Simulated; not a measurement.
# LaBRh3: structure and electronic properties

Aim: for LaBRh3, find the equilibrium cell and compute bands, density of states and charges.

Computed with an electronic-structure code (DFT LDA, scalar-relativistic, plane waves, PAW, unless a step's input says otherwise).

**Measured values to compare with.**

From “Magnetic Behavior in RRhX (R = rare earths; X=B, C) Compounds”, 2009, arxiv:0909.0460, for a powder of LaBRh3 at 300 K: lattice constant a 4.252 Å.

The results are compared with them further down.

## 1. Starting point

It takes space group Pm-3m (No. 221, cubic). The conventional cell has a = 4.242 Å, b = 4.242 Å, c = 4.242 Å, α = 90.00°, β = 90.00°, γ = 90.00°. La (site symmetry m-3m) has 12 Rh at 3.00 Å as nearest neighbours. B (site symmetry m-3m) has 6 Rh at 2.12 Å as nearest neighbours. Rh (site symmetry 4/mmm) has 2 B at 2.12 Å as nearest neighbours.

As a file:

```cif
data_structure
_symmetry_space_group_name_H-M 'P 1'
_symmetry_Int_Tables_number 1
_cell_length_a 4.2420
_cell_length_b 4.2420
_cell_length_c 4.2420
_cell_angle_alpha 90.000
_cell_angle_beta 90.000
_cell_angle_gamma 90.000
_cell_volume 76.33
loop_
_atom_site_label
_atom_site_type_symbol
_atom_site_fract_x
_atom_site_fract_y
_atom_site_fract_z
_atom_site_occupancy
La1 La 0.00000 0.00000 0.00000 1
B1 B 0.50000 0.50000 0.50000 1
Rh1 Rh 0.00000 0.50000 0.50000 1
Rh2 Rh 0.50000 0.00000 0.50000 1
Rh3 Rh 0.50000 0.50000 0.00000 1
```

Source of the structure: the Crystallography Open Database.

## 2. Quick check of gap, pressure and forces

The input, input.yaml:

```yaml
crystal:
  lattice:
    - [4.242, 0.0, 0.0]
    - [0.0, 4.242, 0.0]
    - [0.0, 0.0, 4.242]
  atoms:
    - { symbol: La, position: [0.0, 0.0, 0.0] }
    - { symbol: B, position: [0.5, 0.5, 0.5] }
    - { symbol: Rh, position: [0.0, 0.5, 0.5] }
    - { symbol: Rh, position: [0.5, 0.0, 0.5] }
    - { symbol: Rh, position: [0.5, 0.5, 0.0] }
basis:
  ecutwfc: 420
kpoints:
  mp_grid: { grid: [4, 4, 4] }
hamiltonian:
  xc: lda
scf:
  occupations: { method: gaussian, width: 0.1 }
output:
  forces: true
  stress: true
  eigenvalues: true
```

On the command line:

```sh
dft run input.yaml --threads 2 --pin off --max-ram 5120MiB --backend cpu --events-out ev --progress --plain --runs-dir out
```

The program printed, cut to the lines that bear on the results:

```text
[...]
SCF converged after 6 iterations
Free energy (F): -25065.222264 eV
[...]
E sigma→0 (E₀):  -25065.217468 eV
Entropy (-TS):   -0.009592 eV (-1.918 meV/atom)
Fermi energy:    17.482351 eV
[...]
--- Forces (eV/Å), atoms counted from 1 ---
  atom   1  La    -0.00000000     0.00000000     0.00000000
  atom   2  B      0.00000000    -0.00000000     0.00000000
  atom   3  Rh     0.00000000     0.00000000     0.00000000
  atom   4  Rh    -0.00000000    -0.00000000     0.00000000
  atom   5  Rh     0.00000000     0.00000000    -0.00000000
[...]
--- Stress (GPa, compression-positive) ---
       -6.423539       0.000000       0.000000
        0.000000      -6.423539       0.000000
        0.000000       0.000000      -6.423539
  P = ⅓ Tr σ = -6.4235 GPa (-64.235 kbar)
--- Band table (eV; the first three rows and the last of 10) ---
[...]
```

Wall time 0.96 s (2 threads of Intel Xeon Platinum 8488C (Sapphire Rapids), shared host); peak memory 0.38 GiB.

Read-out: pressure -6.4 GPa, largest force 0.00 eV/Å, gap on this mesh none (metal). The gap decides the next run's mesh: 8×8×8 points.

## 3. The relaxation

Changes to input.yaml since step 2:

```diff
@@ -14,3 +14,3 @@
 kpoints:
-  mp_grid: { grid: [4, 4, 4] }
+  mp_grid: { grid: [8, 8, 8] }
 hamiltonian:
@@ -23 +23,6 @@
   eigenvalues: true
+relax:
+  adjacent_minimum: "off"
+  f_tol: 0.005
+  max_steps: 80
+  cell: { stress_tol: 0.05 }
```

On the command line:

```sh
dft run input.yaml --threads 2 --pin off --max-ram 5120MiB --backend cpu --events-out ev --progress --plain --runs-dir out
```

The program printed:

```text
Warning: RAYON_NUM_THREADS=2 ignored (pool sized by the plan → 2); use --threads N
Engine: dft, x86_64-unknown-linux-gnu
Pseudopotentials: kind: paw
Pseudopotential: La, paw, valence charge 11, recommended cutoff 420 eV (normal), La.paw
Pseudopotential: B, paw, valence charge 3, recommended cutoff 420 eV (normal), B.paw
Pseudopotential: Rh, paw, valence charge 17, recommended cutoff 420 eV (normal), Rh.paw
Functional definition: SPW92
  exchange = slater_x
  correlation = pw_c
Crystal: 5 atoms, lattice volume = 76.333 Å³
Basis set: ecut = 420 eV, 1503 PW (Γ)
Bands: 39, of which v1, the nominal top of the filled ones, is band 33 counted from 1 (32 counted from 0)
Symmetry: 48 space group operations
Space group: Pm-3m (ITA 221), of the structure as read, at distance tolerance 4.2e-5 Å
k-points: 35 of 512
Non-local potential: La, projectors of the file, l = 0: 3, l = 1: 2, l = 2: 2, l = 3: 3
Non-local potential: B, projectors of the file, l = 0: 2, l = 1: 2, l = 2: 1
Non-local potential: Rh, projectors of the file, l = 0: 3, l = 1: 2, l = 2: 2, l = 3: 1
PAW form: soft (Blöchl's): semilocal exchange-correlation on the pseudo side does not see the compensation charge
PAW frozen core: La, regenerated for the run's functional, and the local potential with it (the file was generated under x = pbe(κ = 0.804, μ = 0.2195149727645171), c = pbe(β = 0.06672455060314922))
PAW frozen core: B, regenerated for the run's functional, and the local potential with it (the file was generated under x = pbe(κ = 0.804, μ = 0.2195149727645171), c = pbe(β = 0.06672455060314922))
PAW frozen core: Rh, regenerated for the run's functional, and the local potential with it (the file was generated under x = pbe(κ = 0.804, μ = 0.2195149727645171), c = pbe(β = 0.06672455060314922))
PAW one-centre angular grid: La, 590 points (default); XC on 64 Gauss nodes
PAW one-centre angular grid: B, 110 points (default); XC on 64 Gauss nodes
PAW one-centre angular grid: Rh, 590 points (default); XC on 64 Gauss nodes
Initial density: superposition of atomic densities (neutral atoms: chi_scale 0, normalization atom), corrected by the library's trained network
Initial wavefunctions: pseudopotential atomic-orbital guess
Functional: x = slater, c = lda
SCF iter   1: F=—  HF=-25065.209935 eV  |F-HF|=—  |Δ(HF+E_count)|=         —  Δρ=1.07e-2  dr2=1.04e-1  ethr=1.77e-3  ⟨swp⟩=4.2  Hψ=4742  notcnv=0
preconditioner: auto → Kerker (q_TF=auto, 2.656 Å⁻¹)  [metal: Δε(μ)=0.024 eV  Ē_g=7.210 eV  σ=0.100 eV  W_gap=0.14  n_scr=26 (ndim 8)  ℏωp=26.5 eV  f_vac=0.000  D(μ)=4.58/eV (n_scr^D=32)]
SCF iter   2: F=—  HF=-25065.193475 eV  |F-HF|=—  |Δ(HF+E_count)|=   1.65e-2  Δρ=4.30e-3  dr2=1.38e-2  ethr=1.60e-4  ⟨swp⟩=2.2  Hψ=2819  notcnv=0  defer=48
SCF iter   3: F=—  HF=-25065.190939 eV  |F-HF|=—  |Δ(HF+E_count)|=   2.54e-3  Δρ=1.04e-3  dr2=6.20e-4  ethr=2.13e-5  ⟨swp⟩=2.0  Hψ=2228  notcnv=0  defer=48
SCF iter   4: F=—  HF=-25065.190806 eV  |F-HF|=—  |Δ(HF+E_count)|=   1.33e-4  Δρ=1.21e-4  dr2=1.78e-5  ethr=9.54e-7  ⟨swp⟩=2.0  Hψ=2139  notcnv=0  defer=48
SCF iter   5: F=—  HF=-25065.190803 eV  |F-HF|=—  |Δ(HF+E_count)|=   2.10e-6  Δρ=4.16e-5  dr2=1.29e-6  ethr=2.74e-8  ⟨swp⟩=2.1  Hψ=2258  notcnv=0  defer=47
SCF iter   6: F=-25065.190803 eV  HF=-25065.190803 eV  |F-HF|=2.36e-8  |Δ(HF+E_count)|=   3.14e-7  Δρ=7.53e-6  dr2=4.11e-8  ethr=1.54e-10  ⟨swp⟩=10.9  Hψ=6563  notcnv=0
SCF 1 converged in 6 iterations: F = -25065.190803 eV  dr2 = 4.11e-8
relax step   1: F+E_penalty+E_count = -25065.19080307 eV  Δ(F+E_penalty+E_count) = +0.000e0 eV  max|allowed force component| = 6.934e-29 eV/Å  Δτ_max = 0.0000 Å  P = -6.514 GPa  Ω = 76.333 Å³  (6 SCF iters, dr2 threshold 1.00e-7 eV, accepted)
Crystal: 5 atoms, lattice volume = 72.105 Å³
Basis set: ecut = 420 eV, 1365 PW (Γ)
Initial density: handed on by an earlier stage of this run
Initial wavefunctions: those handed on with the density
iter 1 solved again at ethr=2.85e-4 eV; its pass at ethr=3.10e-3 eV (dr2=1.85e-1 eV) is discarded
SCF iter   1: F=—  HF=-25065.263557 eV  |F-HF|=—  |Δ(HF+E_count)|=         —  Δρ=1.31e-2  dr2=1.89e-1  ethr=2.85e-4  ⟨swp⟩=2.0  Hψ=7159  notcnv=0
preconditioner: auto → Kerker (q_TF=auto, 2.682 Å⁻¹)  [metal: Δε(μ)=0.039 eV  Ē_g=7.527 eV  σ=0.100 eV  W_gap=0.22  n_scr=26 (ndim 8)  ℏωp=27.3 eV  f_vac=0.000  D(μ)=4.25/eV (n_scr^D=32)]
SCF iter   2: F=—  HF=-25065.232551 eV  |F-HF|=—  |Δ(HF+E_count)|=   3.10e-2  Δρ=4.79e-3  dr2=2.54e-2  ethr=2.85e-4  ⟨swp⟩=2.2  Hψ=2066  notcnv=0
SCF iter   3: F=—  HF=-25065.227429 eV  |F-HF|=—  |Δ(HF+E_count)|=   5.12e-3  Δρ=1.34e-3  dr2=1.16e-3  ethr=3.91e-5  ⟨swp⟩=2.0  Hψ=2268  notcnv=0
SCF iter   4: F=—  HF=-25065.227105 eV  |F-HF|=—  |Δ(HF+E_count)|=   3.24e-4  Δρ=1.72e-4  dr2=2.78e-5  ethr=1.79e-6  ⟨swp⟩=2.1  Hψ=2134  notcnv=0
SCF iter   5: F=—  HF=-25065.227095 eV  |F-HF|=—  |Δ(HF+E_count)|=   1.02e-5  Δρ=5.58e-5  dr2=3.68e-6  ethr=4.27e-8  ⟨swp⟩=2.0  Hψ=2415  notcnv=0
SCF iter   6: F=-25065.227094 eV  HF=-25065.227094 eV  |F-HF|=7.29e-8  |Δ(HF+E_count)|=   8.02e-7  Δρ=1.33e-5  dr2=1.13e-7  ethr=7.69e-10  ⟨swp⟩=8.1  Hψ=6710  notcnv=0
SCF 2 converged in 6 iterations: F = -25065.227094 eV  dr2 = 1.13e-7
relax step   2: F+E_penalty+E_count = -25065.22709397 eV  Δ(F+E_penalty+E_count) = -3.629e-2 eV  max|allowed force component| = 9.922e-30 eV/Å  Δτ_max = 0.0000 Å  P = +4.518 GPa  Ω = 72.105 Å³  energy of the carried Pulay correction = +2.211e-3 eV  (6 SCF iters, dr2 threshold 5.00e-7 eV, accepted)
Crystal: 5 atoms, lattice volume = 73.779 Å³
Basis set: ecut = 420 eV, 1419 PW (Γ)
iter 1 solved again at ethr=4.36e-5 eV; its pass at ethr=3.10e-3 eV (dr2=2.83e-2 eV) is discarded
SCF iter   1: F=—  HF=-25065.253909 eV  |F-HF|=—  |Δ(HF+E_count)|=         —  Δρ=5.18e-3  dr2=3.01e-2  ethr=4.36e-5  ⟨swp⟩=1.9  Hψ=7033  notcnv=0
preconditioner: auto → Kerker (q_TF=auto, 2.671 Å⁻¹)  [metal: Δε(μ)=0.024 eV  Ē_g=7.482 eV  σ=0.100 eV  W_gap=0.14  n_scr=26 (ndim 8)  ℏωp=27.0 eV  f_vac=0.000  D(μ)=4.34/eV (n_scr^D=32)]
SCF iter   2: F=—  HF=-25065.248792 eV  |F-HF|=—  |Δ(HF+E_count)|=   5.12e-3  Δρ=1.97e-3  dr2=4.41e-3  ethr=4.36e-5  ⟨swp⟩=2.2  Hψ=1906  notcnv=0
SCF iter   3: F=—  HF=-25065.247887 eV  |F-HF|=—  |Δ(HF+E_count)|=   9.04e-4  Δρ=5.47e-4  dr2=1.83e-4  ethr=6.78e-6  ⟨swp⟩=2.0  Hψ=2202  notcnv=0
SCF iter   4: F=—  HF=-25065.247836 eV  |F-HF|=—  |Δ(HF+E_count)|=   5.09e-5  Δρ=7.69e-5  dr2=7.84e-6  ethr=2.81e-7  ⟨swp⟩=2.2  Hψ=2379  notcnv=0
iter 5 did not close the SCF: its close was put off for the readings that it lacked (scf_convergence_deferred on its scf_iter line)
SCF iter   5: F=-25065.247834 eV  HF=-25065.247835 eV  |F-HF|=1.85e-7  |Δ(HF+E_count)|=   1.57e-6  Δρ=1.78e-5  dr2=2.90e-7  ethr=1.21e-8  ⟨swp⟩=2.0  Hψ=2065  notcnv=0
SCF iter   6: F=-25065.247835 eV  HF=-25065.247835 eV  |F-HF|=7.44e-9  |Δ(HF+E_count)|=   8.49e-8  Δρ=4.35e-6  dr2=1.27e-8  ethr=4.46e-10  ⟨swp⟩=5.2  Hψ=5890  notcnv=0
SCF 3 converged in 6 iterations: F = -25065.247835 eV  dr2 = 1.27e-8
relax step   3: F+E_penalty+E_count = -25065.24783453 eV  Δ(F+E_penalty+E_count) = -2.074e-2 eV  max|allowed force component| = 2.185e-29 eV/Å  Δτ_max = 0.0000 Å  P = -0.275 GPa  Ω = 73.779 Å³  energy of the carried Pulay correction = +1.321e-3 eV  (6 SCF iters, dr2 threshold 5.00e-7 eV, accepted)
Crystal: 5 atoms, lattice volume = 73.681 Å³
iter 1 solved again at ethr=1.66e-7 eV; its pass at ethr=3.10e-3 eV (dr2=1.08e-4 eV) is discarded
SCF iter   1: F=—  HF=-25065.247994 eV  |F-HF|=—  |Δ(HF+E_count)|=         —  Δρ=3.04e-4  dr2=1.04e-4  ethr=1.66e-7  ⟨swp⟩=2.1  Hψ=6314  notcnv=0
preconditioner: auto → Kerker (q_TF=auto, 2.672 Å⁻¹)  [metal: Δε(μ)=0.031 eV  Ē_g=7.464 eV  σ=0.100 eV  W_gap=0.18  n_scr=26 (ndim 8)  ℏωp=27.0 eV  f_vac=0.000  D(μ)=4.37/eV (n_scr^D=32)]
SCF iter   2: F=—  HF=-25065.247977 eV  |F-HF|=—  |Δ(HF+E_count)|=   1.74e-5  Δρ=1.16e-4  dr2=1.55e-5  ethr=1.60e-7  ⟨swp⟩=2.2  Hψ=1671  notcnv=0
SCF iter   3: F=—  HF=-25065.247974 eV  |F-HF|=—  |Δ(HF+E_count)|=   3.00e-6  Δρ=3.11e-5  dr2=5.58e-7  ethr=2.39e-8  ⟨swp⟩=2.0  Hψ=1874  notcnv=0
iter 4 did not close the SCF: its close was put off for the readings that it lacked (scf_convergence_deferred on its scf_iter line)
SCF iter   4: F=-25065.247973 eV  HF=-25065.247973 eV  |F-HF|=1.81e-8  |Δ(HF+E_count)|=   1.69e-7  Δρ=4.64e-6  dr2=2.59e-8  ethr=8.58e-10  ⟨swp⟩=2.0  Hψ=2422  notcnv=0
iter 5 did not close the SCF: its close was put off for the readings that it lacked (scf_convergence_deferred on its scf_iter line)
SCF iter   5: F=-25065.247973 eV  HF=-25065.247973 eV  |F-HF|=6.95e-10  |Δ(HF+E_count)|=   4.39e-9  Δρ=9.76e-7  dr2=1.05e-9  ethr=3.98e-11  ⟨swp⟩=2.0  Hψ=1756  notcnv=0
SCF iter   6: F=-25065.247973 eV  HF=-25065.247973 eV  |F-HF|=1.46e-11  |Δ(HF+E_count)|=  3.24e-10  Δρ=2.26e-7  dr2=3.58e-11  ethr=1.62e-12  ⟨swp⟩=2.0  Hψ=3990  notcnv=0
SCF 4 converged in 6 iterations: F = -25065.247973 eV  dr2 = 3.58e-11
relax step   4: F+E_penalty+E_count = -25065.24797342 eV  Δ(F+E_penalty+E_count) = -1.389e-4 eV  max|allowed force component| = 1.635e-29 eV/Å  Δτ_max = 0.0000 Å  P = -0.010 GPa  Ω = 73.681 Å³  energy of the carried Pulay correction = +1.372e-3 eV  (6 SCF iters, dr2 threshold 1.89e-7 eV, accepted)
Initial wavefunctions: pseudopotential atomic-orbital guess (no wavefunctions were taken with the density)
iter 1 solved again at ethr=2.61e-7 eV; its pass at ethr=3.10e-3 eV (dr2=1.70e-4 eV) is discarded
SCF iter   1: F=—  HF=-25065.246666 eV  |F-HF|=—  |Δ(HF+E_count)|=         —  Δρ=6.99e-5  dr2=3.79e-7  ethr=2.61e-7  ⟨swp⟩=4.0  Hψ=8512  notcnv=0
preconditioner: auto → Kerker (q_TF=auto, 2.672 Å⁻¹)  [metal: Δε(μ)=0.031 eV  Ē_g=7.465 eV  σ=0.100 eV  W_gap=0.17  n_scr=26 (ndim 8)  ℏωp=27.0 eV  f_vac=0.000  D(μ)=4.36/eV (n_scr^D=32)]
SCF iter   2: F=—  HF=-25065.246664 eV  |F-HF|=—  |Δ(HF+E_count)|=   1.46e-6  Δρ=3.49e-5  dr2=8.84e-8  ethr=5.83e-10  ⟨swp⟩=2.4  Hψ=2371  notcnv=0
SCF iter   3: F=—  HF=-25065.246664 eV  |F-HF|=—  |Δ(HF+E_count)|=   7.50e-8  Δρ=3.31e-6  dr2=1.27e-9  ethr=1.36e-10  ⟨swp⟩=2.0  Hψ=2413  notcnv=0
SCF iter   4: F=—  HF=-25065.246664 eV  |F-HF|=—  |Δ(HF+E_count)|=  4.87e-10  Δρ=3.31e-7  dr2=5.88e-11  ethr=1.95e-12  ⟨swp⟩=2.6  Hψ=2542  notcnv=0
iter 5 did not close the SCF: its close was put off for the readings that it lacked (scf_convergence_deferred on its scf_iter line)
SCF iter   5: F=-25065.246664 eV  HF=-25065.246664 eV  |F-HF|=7.28e-12  |Δ(HF+E_count)|=    0.00e0  Δρ=9.60e-8  dr2=5.15e-12  ethr=1.00e-12  ⟨swp⟩=1.0  Hψ=1365  notcnv=0
iter 6 did not close the SCF: its close was put off for the readings that it lacked (scf_convergence_deferred on its scf_iter line)
SCF iter   6: F=-25065.246664 eV  HF=-25065.246664 eV  |F-HF|=0.00e0  |Δ(HF+E_count)|=  7.28e-12  Δρ=3.31e-8  dr2=1.34e-12  ethr=1.00e-12  ⟨swp⟩=1.0  Hψ=1365  notcnv=0
iter 7 did not close the SCF: its close was put off for the readings that it lacked (scf_convergence_deferred on its scf_iter line)
SCF iter   7: F=-25065.246664 eV  HF=-25065.246664 eV  |F-HF|=1.46e-11  |Δ(HF+E_count)|=  7.28e-12  Δρ=1.05e-8  dr2=3.51e-14  ethr=1.00e-12  ⟨swp⟩=1.0  Hψ=1365  notcnv=0
iter 8 did not close the SCF: its close was put off for the readings that it lacked (scf_convergence_deferred on its scf_iter line)
SCF iter   8: F=-25065.246664 eV  HF=-25065.246664 eV  |F-HF|=7.28e-12  |Δ(HF+E_count)|=  7.28e-12  Δρ=1.95e-9  dr2=8.96e-16  ethr=1.00e-12  ⟨swp⟩=1.0  Hψ=1365  notcnv=0
SCF iter   9: F=-25065.246664 eV  HF=-25065.246664 eV  |F-HF|=3.64e-12  |Δ(HF+E_count)|=    0.00e0  Δρ=5.78e-10  dr2=1.48e-16  ethr=1.00e-12  ⟨swp⟩=2.9  Hψ=3401  notcnv=0
SCF 5 converged in 9 iterations: F = -25065.246664 eV  dr2 = 1.48e-16
relax step   5: F+E_penalty+E_count = -25065.24666440 eV  Δ(F+E_penalty+E_count) = +1.309e-3 eV  max|allowed force component| = 1.698e-29 eV/Å  Δτ_max = 0.0000 Å  P = -0.017 GPa  Ω = 73.681 Å³  stress off target by 1.73e-2 GPa  SCF on the basis re-selected at this cell (its energy is not comparable with the rows above)  (9 SCF iters)
basis re-selected at this cell: Δ(F+E_penalty+E_count) = +1.309e-3 eV, ΔP = -0.007 GPa vs the last step (what re-selecting the basis moved, of the pressure what is left beyond the Pulay correction that the steps carried, after the strain that the cell walked since its last selection, with what the two solves' SCF thresholds leave and, on support functions, any second-order correction that the steps lacked; it is no measure of the basis error at this ecutwfc). This SCF's stress stands 1.73e-2 GPa from its target on what of the cell is left free (relax.cell.stress_tol is 5.00e-2 GPa) and its largest allowed force component is 1.70e-29 eV/Å (relax.f_tol is 5.00e-3 eV/Å): within both
SCF converged after 9 iterations
Free energy (F): -25065.246664 eV
Harris-Foulkes:  -25065.246664 eV  (|F-HF|=3.64e-12)
Internal energy: -25065.224854 eV  (E = F + TS)
E sigma→0 (E₀):  -25065.235759 eV
Entropy (-TS):   -0.021811 eV (-4.362 meV/atom)
Fermi energy:    18.388077 eV
--- Per-component energies (eV) ---
  E_band       = -347.623013
  E_kinetic    = 1976.161563
  E_local      = -6076.057067  (includes V_loc(G=0)·N_el)
  E_nonlocal   = 1199.553027
  E_hartree    = 2238.918236
  E_xc         = -836.731713
  E_vxc        = -1025.916143  (∫ρ·V_xc dr)
  E_paw        = -15712.645483  (= ΣΔE_a)
  E_vpaw       = -899.203084  (= ΣTr[D̂ρ^β])
  E_aug_tail   = 0.002221  (compensation charges beyond the density's cutoff)
  E_ewald      = -7856.661634
  E_core_change = 2.235997  (= ΣΔE_core)
  E_smearing   = -0.021811  (= −TS)
  E_closure    = 0.000000  (closes the sum)
  Σ components = -25065.246664   (vs F -25065.246664, Δ=0.00e0)
--- Forces (eV/Å), atoms counted from 1 ---
  atom   1  La    -0.00000000    -0.00000000    -0.00000000
  atom   2  B     -0.00000000     0.00000000     0.00000000
  atom   3  Rh     0.00000000    -0.00000000    -0.00000000
  atom   4  Rh     0.00000000     0.00000000    -0.00000000
  atom   5  Rh    -0.00000000    -0.00000000     0.00000000
  max |Σ_I F_I| component: 3.08e-29 eV/Å
--- Stress (GPa, compression-positive) ---
       -0.017256       0.000000      -0.000000
        0.000000      -0.017256      -0.000000
       -0.000000      -0.000000      -0.017256
  P = ⅓ Tr σ = -0.0173 GPa (-0.173 kbar)
--- Band table (eV; the first three rows and the last of 35) ---
  k-point 0: bands = ["-59.5330", "-59.4995", "-59.4995", "-27.8241", "-27.8241", "-27.8241", "-27.3684", "-27.3684", "-27.3684", "-27.3608", "-27.3608", "-27.3608", "-12.7588", "3.4641", "3.4641", "3.4641", "8.4509", "13.8507", "13.8507", "13.9500", "13.9500", "13.9500", "14.0090", "16.4774", "16.4774", "16.4774", "17.1172", "17.1172", "17.7878", "17.7878", "17.7878", "18.6032", "18.6395", "18.6395", "18.6395", "21.7689", "21.7689", "21.7689", "22.0010"]
  k-point 1: bands = ["-59.5319", "-59.5007", "-59.4995", "-27.8225", "-27.8225", "-27.8209", "-27.3722", "-27.3690", "-27.3690", "-27.3618", "-27.3618", "-27.3611", "-12.7528", "3.3735", "3.4537", "3.4537", "8.5820", "13.9790", "14.0000", "14.0057", "14.0254", "14.0254", "14.2092", "16.2409", "16.3852", "16.5498", "16.5498", "17.1158", "17.3112", "17.3112", "18.0946", "18.4795", "18.6398", "19.1322", "19.1322", "21.7580", "21.7789", "21.7789", "22.0339"]
  k-point 2: bands = ["-59.5288", "-59.5038", "-59.4995", "-27.8186", "-27.8186", "-27.8130", "-27.3815", "-27.3713", "-27.3713", "-27.3634", "-27.3634", "-27.3618", "-12.7384", "3.1666", "3.4290", "3.4290", "8.9339", "14.1589", "14.2299", "14.2299", "14.3250", "14.3369", "14.6965", "15.0683", "16.1460", "16.5531", "16.5531", "16.8571", "16.8571", "17.0958", "17.9693", "18.1349", "18.6406", "19.7714", "19.7714", "21.7369", "21.8197", "21.8197", "22.0991"]
  k-point 34: bands = ["-59.5107", "-59.5107", "-59.5107", "-27.9801", "-27.7098", "-27.7098", "-27.4600", "-27.4600", "-27.4600", "-27.2952", "-27.2952", "-27.2952", "-12.7004", "3.2030", "3.2030", "3.2030", "11.8887", "11.8887", "11.8887", "12.5120", "15.1411", "15.3051", "15.3051", "15.3051", "15.9107", "15.9107", "15.9107", "16.9905", "16.9905", "18.4593", "18.4593", "18.4593", "20.5287", "20.5287", "20.5287", "21.2432", "21.2432", "21.2432", "21.9823"]
--- Relaxed structure (4 steps of the walk, 4 accepted, 1 SCFs on fresh bases) ---
  F+E_penalty+E_count = -25065.24666440 eV   max|allowed force component| = 1.698e-29 eV/Å   (the final SCF, on the basis selected at the relaxed cell)
  cell:  # Å, volume = 73.6806 Å³
    - [4.192288228966432, -2.69630192214213e-33, 0.0]
    - [-2.1827206036388674e-33, 4.192288228966432, -1.2839532962581572e-34]
    - [-2.5679065925163143e-34, -1.2839532962581572e-34, 4.192288228966432]
  atoms:
    - { symbol: La, position: [1.7025547598693452e-35, -4.729318777514849e-37, 1.9863138865273234e-36] }
    - { symbol: B, position: [0.5, 0.5, 0.5] }
    - { symbol: Rh, position: [-9.458637554921695e-36, 0.5, 0.5] }
    - { symbol: Rh, position: [0.5, -4.729318777703919e-37, 0.5] }
    - { symbol: Rh, position: [0.5, 0.5, 9.458637555682278e-38] }
```

Wall time 12 s (2 threads of Intel Xeon Platinum 8488C (Sapphire Rapids), shared host); peak memory 0.46 GiB.

Relaxation path:

| step | energy from step 1 (eV/cell) | largest force component (eV/Å) | pressure (GPa) | volume (Å³) |
| --- | --- | --- | --- | --- |
| 1 | 0.0000 | 0.0000 | -6.51 | 76.33 |
| 2 | -0.0363 | 0.0000 | 4.52 | 72.11 |
| 3 | -0.0570 | 0.0000 | -0.27 | 73.78 |
| 4 | -0.0572 | 0.0000 | -0.01 | 73.68 |
| 5 | -0.0559 | 0.0000 | -0.02 | 73.68 |

Step 1 is the start. Step 5 repeats the geometry before it on a plane-wave basis chosen anew for that cell, so its energy need not be comparable with the rows above.

|  | before | after | change |
| --- | --- | --- | --- |
| a (Å) | 4.242 | 4.192 | -1.2 % |
| b (Å) | 4.242 | 4.192 | -1.2 % |
| c (Å) | 4.242 | 4.192 | -1.2 % |
| volume (Å³/atom) | 15.27 | 14.74 | -3.5 % |
| shortest distance (Å) | 2.121 | 2.096 | -1.2 % |
| space group (0.01 Å) | Pm-3m | Pm-3m | same |

Forces and stress were held to the start's 48 operations: a distortion of lower symmetry was not tested.

[end of part 1 of 2]
